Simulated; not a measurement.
**C₂H₃FSe: single points with varied inputs**

Aim: run C₂H₃FSe under a spread of inputs, and see what each costs and gives.

Method: the settings change from run to run; program: unnamed code, Gaussian basis.

### Step 1. The relaxed structure

An earlier PBE0-D4 in a triple-zeta def2 set relaxation fixed the geometry.

7 atoms, charge 0, spin multiplicity 1.

Atoms are counted from 1 here; the program's logs count them from 0.

Bond lengths: C1–C2 1.479 Å, C1–H5 1.086 Å, C1–H6 1.095 Å, C1–H7 1.095 Å, C2–F3 1.330 Å, C2–Se4 1.750 Å. Angles: C2–C1–H5 111.1°, C2–C1–H6 109.3°, C2–C1–H7 109.3°, H5–C1–H6 110.0°, H5–C1–H7 110.1°, H6–C1–H7 106.9°, C1–C2–F3 110.7°, C1–C2–Se4 128.7°, F3–C2–Se4 120.6°.

As a file:

```xyz
7

C     0.14167    0.67377   -0.05468
C    -0.12999   -0.77561    0.05913
F     0.58028   -1.31071    1.04835
Se   -1.20577   -1.76546   -0.90319
H    -0.43464    1.11701   -0.86110
H    -0.10192    1.16348    0.89395
H     1.21156    0.82943   -0.22827
```

### Step 2. B97M-V/def2-SVP

File in.yaml:

```yaml
crystal:
  periodic: [false, false, false]
  atoms:
    - {symbol: C, position_ang: [0.141673, 0.673769, -0.054679]}
    - {symbol: C, position_ang: [-0.129992, -0.775614, 0.059133]}
    - {symbol: F, position_ang: [0.580284, -1.310711, 1.048349]}
    - {symbol: Se, position_ang: [-1.205769, -1.765457, -0.903189]}
    - {symbol: H, position_ang: [-0.434639, 1.117006, -0.861096]}
    - {symbol: H, position_ang: [-0.101915, 1.163478, 0.893950]}
    - {symbol: H, position_ang: [1.211559, 0.829428, -0.228267]}
basis:
  gaussian: {orbitals: def2-SVP}
hamiltonian: {xc: {name: B97M-V}}
output: {forces: true}
```

Command:

```sh
$ dft run in.yaml --threads 2 --pin off --events-out ev --progress --plain --max-ram 4352MiB
```

Standard output, cut to the lines that bear on the results:

```text
Functional definition: B97M-V
  name "B97M-V"
  cite "Mardirossian & Head-Gordon, J. Chem. Phys. 142, 074111 (2015) doi:10.1063/1.4907719"
  cite "Becke, J. Chem. Phys. 107, 8554 (1997) doi:10.1063/1.475007"
  cite "Vydrov & Van Voorhis, J. Chem. Phys. 133, 244103 (2010) doi:10.1063/1.3521275"
  # Of w^i u^j: cxij and so on, Table III.
[...]
  gx(w, u) = cx00 + cx01*u + cx02*u^2 + (cx10 + cx11*u)*w
  gss(w, u) = css00 + css02*u^2 + css10*w + (css32*w^3 + css42*w^4)*u^2
  gos(w, u) = cos00 + cos01*u + cos03*u^3 + cos10*w + cos32*w^3*u^2
[...]
      + integral(e_c_pw_mod_opposite_spin*gos(b97_w_opposite, b97_u_opposite)) + vv10(b, c)
984 factors; their error is unknown
[...]
mean field -70164.12549233 eV, -2578.4840528906 hartree, gradient 4.6e-6 eV, S^2 0.000000; 0 other end points of the search recorded, 0 dependent functions left out
[...]
reference -70164.12553054 eV, -2578.4840542947 hartree; 29, 29 occupied and 60, 60 virtual orbitals, 984 factors
Total energy: -70164.12553054 eV, -2578.4840542947 hartree
Atom 0 at     0.141673     0.673769    -0.054679 Å, force    -0.066088    -0.260967     0.001021 eV/Å
Atom 1 at    -0.129992    -0.775614     0.059133 Å, force    -0.013532     0.028109    -0.024825 eV/Å
Atom 2 at     0.580284    -1.310711     1.048349 Å, force     0.039483     0.019511     0.040489 eV/Å
Atom 3 at    -1.205769    -1.765457    -0.903189 Å, force    -0.028882    -0.020126    -0.027878 eV/Å
Atom 4 at    -0.434639     1.117006    -0.861096 Å, force    -0.051849     0.097335    -0.089330 eV/Å
Atom 5 at    -0.101915     1.163478     0.893950 Å, force     0.005100     0.082491     0.097472 eV/Å
Atom 6 at     1.211559     0.829428    -0.228267 Å, force     0.115768     0.053647     0.003051 eV/Å
Dipole moment:     0.154408     0.467081     0.041504 e Å
```

It took 7.5 s on 2 threads of Arm Neoverse V1, shared host.

Largest force 0.269 eV/Å, dipole 2.37 D.

### Step 3. r2SCAN50/def2-mTZVPP

Set apart from the defaults: charge -1, multiplicity 2, D4 dispersion.

Changes to in.yaml since step 2:

```diff
@@ -11,4 +11,6 @@
 basis:
-  gaussian: {orbitals: def2-SVP}
-hamiltonian: {xc: {name: B97M-V}}
+  gaussian: {orbitals: def2-mTZVPP}
+total_charge: -1
+magnetization: {spin_polarized: true, initial_magnetization: 1}
+hamiltonian: {xc: {name: r2SCAN50}, dispersion: d4}
 output: {forces: true}
```

Same command.

Standard output, cut to the lines that bear on the results:

```text
Functional definition: r2SCAN50
  name "r2SCAN50"
  cite "Bursch, Neugebauer, Ehlert & Grimme, J. Chem. Phys. 156, 134105 (2022) doi:10.1063/5.0086040"
  cite "Furness, Kaplan, Ning, Perdew & Sun, J. Phys. Chem. Lett. 11, 8208 (2020) doi:10.1021/acs.jpclett.0c02405"
  cite "Furness, Kaplan, Ning, Perdew & Sun, J. Phys. Chem. Lett. 11, 9248 (2020) doi:10.1021/acs.jpclett.0c03077"
  parent r2scan
[...]
1031 factors; integrals over basis functions are off by at most 1.1e-3 eV
[...]
mean field -70186.67717139 eV, -2579.3128118101 hartree, gradient 4.4e-5 eV, S^2 0.763036; 0 other end points of the search recorded, 0 dependent functions left out
[...]
reference -70186.67717685 eV, -2579.3128120107 hartree; 30, 29 occupied and 83, 84 virtual orbitals, 1031 factors
Total energy: -70186.72300882 eV, -2579.3144963047 hartree
Atom 0 at     0.141673     0.673769    -0.054679 Å, force     0.198913    -0.242397     0.307018 eV/Å
Atom 1 at    -0.129992    -0.775614     0.059133 Å, force     0.373927     2.178323    -0.214460 eV/Å
Atom 2 at     0.580284    -1.310711     1.048349 Å, force     1.094024    -0.705684     1.488936 eV/Å
Atom 3 at    -1.205769    -1.765457    -0.903189 Å, force    -1.734547    -1.632877    -1.540371 eV/Å
Atom 4 at    -0.434639     1.117006    -0.861096 Å, force     0.127940    -0.091820     0.177109 eV/Å
Atom 5 at    -0.101915     1.163478     0.893950 Å, force     0.013092     0.236943    -0.145966 eV/Å
Atom 6 at     1.211559     0.829428    -0.228267 Å, force    -0.073349     0.257513    -0.072266 eV/Å
Dipole moment:     0.235945     0.476527     0.133865 e Å
```

It took 9 s on 2 threads of Arm Neoverse V1, shared host.

Largest force 2.837 eV/Å, ⟨S²⟩ 0.763.

### Step 4. wB97M-V/STO-3G

Changes to in.yaml since step 3:

```diff
@@ -11,6 +11,3 @@
 basis:
-  gaussian: {orbitals: def2-mTZVPP}
-total_charge: -1
-magnetization: {spin_polarized: true, initial_magnetization: 1}
-hamiltonian: {xc: {name: r2SCAN50}, dispersion: d4}
-output: {forces: true}
+  gaussian: {orbitals: STO-3G}
+hamiltonian: {xc: {name: wB97M-V}}
```

Same command.

Standard output, cut to the lines that bear on the results:

```text
Functional definition: wB97M-V
  name "wB97M-V"
  cite "Mardirossian & Head-Gordon, J. Chem. Phys. 144, 214110 (2016) doi:10.1063/1.4952647"
  cite "Becke, J. Chem. Phys. 107, 8554 (1997) doi:10.1063/1.475007"
  cite "Vydrov & Van Voorhis, J. Chem. Phys. 133, 244103 (2010) doi:10.1063/1.3521275"
  # Of w^i u^j: cxij and so on, Table III.
[...]
  gx(w, u) = 1 - cx + cx01*u + cx10*w
  gss(w, u) = css00 + css04*u^4 + css10*w + css20*w^2 + css43*w^4*u^3
  gos(w, u) = cos00 + cos10*w + (cos20 + cos21*u)*w^2 + (cos60 + cos61*u)*w^6
[...]
      + integral(e_c_pw_mod_opposite_spin*gos(b97_w_opposite, b97_u_opposite)) + vv10(b, c)
436 factors; integrals over basis functions are off by at most 3.9e-5 eV
126 factors; integrals over basis functions are off by at most 1.3e-6 eV
[...]
mean field -69400.19186070 eV, -2550.4100097411 hartree, gradient 6.7e-5 eV, S^2 0.000000; 0 other end points of the search recorded, 0 dependent functions left out
reference -69400.19188164 eV, -2550.4100105108 hartree; 29, 29 occupied and 7, 7 virtual orbitals, 436 factors
Total energy: -69400.19188164 eV, -2550.4100105108 hartree
```

Run time: 2.9 s. Hardware: 2 threads of Arm Neoverse V1, shared host.

### Step 5. B2PLYP/def2-SVPD

This run has finite nuclei.

Changes to in.yaml since step 4:

```diff
@@ -11,3 +11,4 @@
 basis:
-  gaussian: {orbitals: STO-3G}
-hamiltonian: {xc: {name: wB97M-V}}
+  gaussian: {orbitals: def2-SVPD, nuclear_model: gaussian}
+hamiltonian: {xc: {name: B2PLYP}}
+output: {forces: true}
```

Same command.

Standard output, cut to the lines that bear on the results:

```text
Functional definition: B2PLYP
  name "B2PLYP"
  cite "Grimme, J. Chem. Phys. 124, 034108 (2006) doi:10.1063/1.2148954"
  cite "Becke, Phys. Rev. A 38, 3098 (1988) doi:10.1103/PhysRevA.38.3098"
  cite "Lee, Yang & Parr, Phys. Rev. B 37, 785 (1988) doi:10.1103/PhysRevB.37.785"
[...]
1253 factors; integrals over basis functions are off by at most 1.1e-3 eV
[...]
mean field -70155.91526632 eV, -2578.1823326500 hartree, gradient 2.2e-6 eV, S^2 0.000000; 0 other end points of the search recorded, 0 dependent functions left out
12 core orbitals not correlated: weight in the atoms' cores, before any rotation towards them, 1.000 or more for the frozen orbitals, at most 0.000 for the correlated occupied ones
reference -70155.91542701 eV, -2578.1823385553 hartree; 17, 17 occupied and 99, 99 virtual orbitals, 1253 factors
second order -23.96611694 eV of doubles, -0.00000000 eV of singles
[...]
Total energy: -70162.38627858 eV, -2578.4201379645 hartree
Atom 0 at     0.141673     0.673769    -0.054679 Å, force     0.065782     0.170199     0.026941 eV/Å
Atom 1 at    -0.129992    -0.775614     0.059133 Å, force    -0.129517     0.169029    -0.202272 eV/Å
Atom 2 at     0.580284    -1.310711     1.048349 Å, force     0.323232    -0.271525     0.458625 eV/Å
Atom 3 at    -1.205769    -1.765457    -0.903189 Å, force    -0.285642    -0.306609    -0.242631 eV/Å
Atom 4 at    -0.434639     1.117006    -0.861096 Å, force    -0.111569     0.109527    -0.162932 eV/Å
Atom 5 at    -0.101915     1.163478     0.893950 Å, force    -0.053678     0.096194     0.165791 eV/Å
Atom 6 at     1.211559     0.829428    -0.228267 Å, force     0.191393     0.033184    -0.043522 eV/Å
Dipole moment:     0.131105     0.465779     0.014626 e Å
```

Wall time 12 s (2 threads of Arm Neoverse V1, shared host); peak memory 0.47 GiB.

Largest force 0.623 eV/Å, dipole 2.33 D.

### Step 6. CCSD(T)/def2-SVP

Set apart from the defaults: unrestricted orbitals, a grid of angular degree 23, a point charge of -1.00 e beside it, 2 DIIS vectors, the search for lower states set to light.

Changes to in.yaml since step 5:

```diff
@@ -11,4 +11,6 @@
 basis:
-  gaussian: {orbitals: def2-SVPD, nuclear_model: gaussian}
-hamiltonian: {xc: {name: B2PLYP}}
-output: {forces: true}
+  gaussian: {orbitals: def2-SVP, final_grid: {core_spheres: 8, valence_spheres: 7, degree: 23}, point_charges: [{charge: -1.00, position_ang: [5.498, -0.089, 0.255]}]}
+magnetization: {spin_polarized: true, initial_magnetization: 0}
+hamiltonian: {xc: {name: HF}}
+correlation: {method: ccsd_t, diis_vectors: 2}
+scf: {lower_state_search: light}
```

Launched as before.

Standard output, cut to the lines that bear on the results:

```text
Functional definition: HF
  name "HF"
  cite "Fock, Z. Phys. 61, 126 (1930) doi:10.1007/BF01340294"
  parent pbe
[...]
884 factors; integrals over basis functions are off by at most 1.2e-3 eV
[...]
mean field -70104.76200155 eV, -2576.3024848426 hartree, gradient 9.1e-6 eV, S^2 0.197792; 8 other end points of the search recorded, 0 dependent functions left out
determinant -70104.76200155 eV, -2576.3024848426 hartree, with singles and doubles -70124.08339517 eV, -2577.0125329618 hartree
determinant -70103.16436858 eV, -2576.2437729137 hartree, with singles and doubles -70121.57228799 eV, -2576.9202514748 hartree
determinant -70104.74204425 eV, -2576.3017514253 hartree, with singles and doubles -70124.10178102 eV, -2577.0132086291 hartree
determinant -70104.76200155 eV, -2576.3024848426 hartree, with singles and doubles -70124.09234607 eV, -2577.0128619011 hartree
determinant -70104.74204425 eV, -2576.3017514253 hartree, with singles and doubles -70124.10214263 eV, -2577.0132219180 hartree
12 core orbitals not correlated: weight in the atoms' cores, before any rotation towards them, 1.000 or more for the frozen orbitals, at most 0.000 for the correlated occupied ones
reference -70104.74204425 eV, -2576.3017514252 hartree; 17, 17 occupied and 60, 60 virtual orbitals, 884 factors
second order -18.80206762 eV of doubles, -0.00000000 eV of singles
cycle   1  -19.36009578 eV  change    2.6e-6 eV  update   3.2e-6
perturbative correction -0.61548094 eV, -0.0226185074 hartree
Total energy: -70124.71762097 eV, -2577.0358403299 hartree
```

It took 71 s on 2 threads of Arm Neoverse V1, shared host; peak memory 0.68 GiB.

⟨S²⟩ 0.000, T1 0.016.

(Part 1 of 2 ends here.)
